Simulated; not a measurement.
# AlC5: from a guess to a relaxed structure, part 4 of 4

Aim: relax a trial structure of AlC5 and see where it ends.

DFT PBE, scalar-relativistic, plane waves, PAW. The steps go on from the part before.

### 7 Second relaxation, mesh chosen anew

Contents of input.yaml:

```yaml
crystal:
  lattice:
    - [3.3620862883, 0.0, 0.0]
    - [-1.6810431442, 2.9116521354, 0.0]
    - [0.0, 0.0, 7.9355098221]
  atoms:
    - { symbol: Al, position: [0.0, 0.0, 0.5] }
    - { symbol: C, position: [0.0, 0.5000000467, 0.0] }
    - { symbol: C, position: [0.5000000467, 0.0, 0.0] }
    - { symbol: C, position: [0.4999999533, 0.4999999533, 0.0] }
    - { symbol: C, position: [0.6666666667, 0.3333333333, 0.5] }
    - { symbol: C, position: [0.3333333333, 0.6666666667, 0.5] }
basis:
  ecutwfc: 420
kpoints:
  mp_grid: { grid: [12, 12, 6] }
hamiltonian:
  xc: pbe
scf:
  occupations: { method: gaussian, width: 0.1 }
output:
  forces: true
  stress: true
  eigenvalues: true
  write_density: true
  write_potential: true
  elf: true
  volumetric_format: npy
relax:
  adjacent_minimum: "off"
  f_tol: 0.01
  max_steps: 80
  cell: { stress_tol: 0.05 }
```

Started as:

```
$ dft run input.yaml --threads 1 --pin off --max-ram 2560MiB --backend cpu --events-out ev --progress --plain --runs-dir out
```

Standard output, shortened:

```text
Warning: RAYON_NUM_THREADS=1 ignored (pool sized by the plan → 1); use --threads N
[...]
Pseudopotentials: kind: paw
Pseudopotential: Al, paw, valence charge 3, recommended cutoff 420 eV (normal), Al.paw
Pseudopotential: C, paw, valence charge 4, recommended cutoff 420 eV (normal), C.paw
Functional definition: PBE
[...]
Crystal: 6 atoms, lattice volume = 77.682 Å³
[...]
  cell:  # Å, volume = 77.6825 Å³
    - [3.3620862883097384, 2.8867569596548452e-11, 0.0]
    - [-1.6810431441798692, 2.9116521353771323, 0.0]
    - [0.0, 0.0, 7.9355098221]
  atoms:
    - { symbol: Al, position: [0.0, 0.0, 0.5] }
    - { symbol: C, position: [-5.551115123125783e-17, 0.5, 0.0] }
    - { symbol: C, position: [0.5000000000000001, 0.0, 0.0] }
    - { symbol: C, position: [0.5, 0.5000000000000001, 0.0] }
    - { symbol: C, position: [0.6666666666666669, 0.3333333333333333, 0.5] }
    - { symbol: C, position: [0.3333333333333333, 0.6666666666666667, 0.5] }
```

It took 13 s on 1 thread of Arm Neoverse V1, shared host; peak memory 0.38 GiB.

Relaxation path:

```
step  energy from step 1 (eV/cell)  largest force component (eV/Å)  pressure (GPa)  volume (Å³)
   1                        0.0000                          0.0000            0.01        77.68
   2                        0.0000                          0.0000            0.01        77.68
```

Step 1 is the start. Step 2 repeats the geometry before it on a plane-wave basis chosen anew for that cell, so its energy need not be comparable with the rows above.

|  | before | after | change |
| --- | --- | --- | --- |
| a (Å) | 3.362 | 3.362 | 0.0 % |
| b (Å) | 3.362 | 3.362 | 0.0 % |
| c (Å) | 7.936 | 7.936 | 0.0 % |
| volume (Å³/atom) | 12.95 | 12.95 | 0.0 % |
| shortest distance (Å) | 1.681 | 1.681 | 0.0 % |
| space group (0.01 Å) | P6/mmm | P6/mmm | same |

The run keeps the 24 symmetry operations of the start, so it could not have lowered the symmetry.

Density in a lattice plane of the grid's cell (edges 3.36 and 3.36 Å, at 0.500 of the third edge), which holds Al and C.

Ten even steps from ' ' (0.06 e/Å³) to '@' (1.63 e/Å³):
```
        ....::------========----::::....        
      ..::::--====++++++++++==----::....        
    ..::::--==++**######****++==--::....        
....::--==++**##%%%%@@%%##**++==--::......    ..
::::--==++**%%@@@@@@@@@@%%**++==--::::..........
::----==**%%@@@@@@@@@@@@%%**==--::::::::::::::::
----==++##@@@@@@@@@@@@%%**++--------------------
----==**%%@@@@@@@@@@%%##++==------==========----
--==++**##%%@@@@@@%%**++==----==++********++==--
--====**##%%%%%%##**++======++**##%%%%%%##**====
----==++********++==----==++**%%@@@@@@%%##**++==
------==========------==++##%%@@@@@@@@@@%%**==--
----------------------++**%%@@@@@@@@@@@@##++==--
::::::::::::::::::--==**%%@@@@@@@@@@@@%%**==----
::..........::::--==++**%%@@@@@@@@@@%%**++==--::
....    ......::--==++**##%%@@%%%%##**++==--::..
          ....::--==++****######**++==--::::..  
          ....::----==++++++++++====--::::..    
          ....::::----========------::....      
          ..::::::--------------::::::..        
```
Columns run along the first of these edges and rows up along the second, over one cell in 24 and 20 even steps from the bottom left corner. Atoms in the plane (fractional): Al at (0.00, 0.00), C at (0.67, 0.33), C at (0.33, 0.67).

ELF in the same plane.

Ten even steps from ' ' (0.01) to '@' (0.80):
```
        ::==************************==::        
    ..--++##%%%%%%%%####%%%%%%%%####==::        
  ..--**%%@@@@@@%%%%##%%%%@@@@@@%%##==::        
::==**%%@@@@@@%%##****##%%@@@@@@%%##==--........
==**##@@@@@@%%**==----**%%@@@@%%##**++==========
****##@@@@##++::....::**%%@@%%##******########**
++**##%%%%**--    ..==##%%%%##****##%%@@@@%%##**
++**##%%##++--::::==**####******##%%@@@@@@@@##**
++**##%%##**++++**######******##%%@@@@@@@@%%##**
++**##%%%%%%%%%%%%%%##******##%%%%%%%%%%%%%%##**
++**##%%@@@@@@@@%%##******######**++++**##%%##**
++**##@@@@@@@@%%##******####**==::::--++##%%##**
++**##%%@@@@%%##****##%%%%##==..    --**%%%%##**
****########******##%%@@%%**::....::++##@@@@##**
============++**##%%@@@@%%**----==**%%@@@@@@##**
::........--==##%%@@@@@@%%##****##%%@@@@@@%%**==
          ::==##%%@@@@@@%%%%##%%%%@@@@@@%%**--..
          ::==####%%%%%%%%####%%%%%%%%##++--..  
          ::==************************==::      
          ::==**++++++++++++++++++**==::        
```
Columns run along the first of these edges and rows up along the second, over one cell in 24 and 20 even steps from the bottom left corner. Atoms in the plane (fractional): Al at (0.00, 0.00), C at (0.67, 0.33), C at (0.33, 0.67).

Both are smooth fields of the valence electrons: close to the nuclei they are not physical.

Outside the cores ELF peaks at 0.86 beside C, off the lines to its neighbours, 0.8 Å from C; 0.80 on the C–Al line, 0.7 Å from C; 0.79 on the C–C line, 0.8 Å from C.

### 8 Results

This closing draws on all 4 parts. Changes of volume or cell count from the first structure of part 1.

```
                              quantity                                                                       value
symmetry at the end (tolerance 0.05 Å)                                                space group P6/mmm (No. 191)
                     conventional cell  a = 3.362 Å, b = 3.362 Å, c = 7.936 Å, α = 90.00°, β = 90.00°, γ = 120.00°
                                volume                                                               12.95 Å³/atom
              energy over the elements                                                               +2.74 eV/atom
                       gap on the mesh                                                                none (metal)
```

The symmetry goes from space group P-62m (No. 189) to space group P6/mmm (No. 191), and the volume per atom shrinks by 26.9 % from the first guess. With a positive formation energy it can't be a ground state. No finished test with a distortion of lower symmetry is shown, so the end may be a saddle point. Where a structure here is layered, its layers are held mostly by dispersion, which this level lacks, so their spacing and the stiffness across them are unreliable there. Other magnetic orders were not searched.
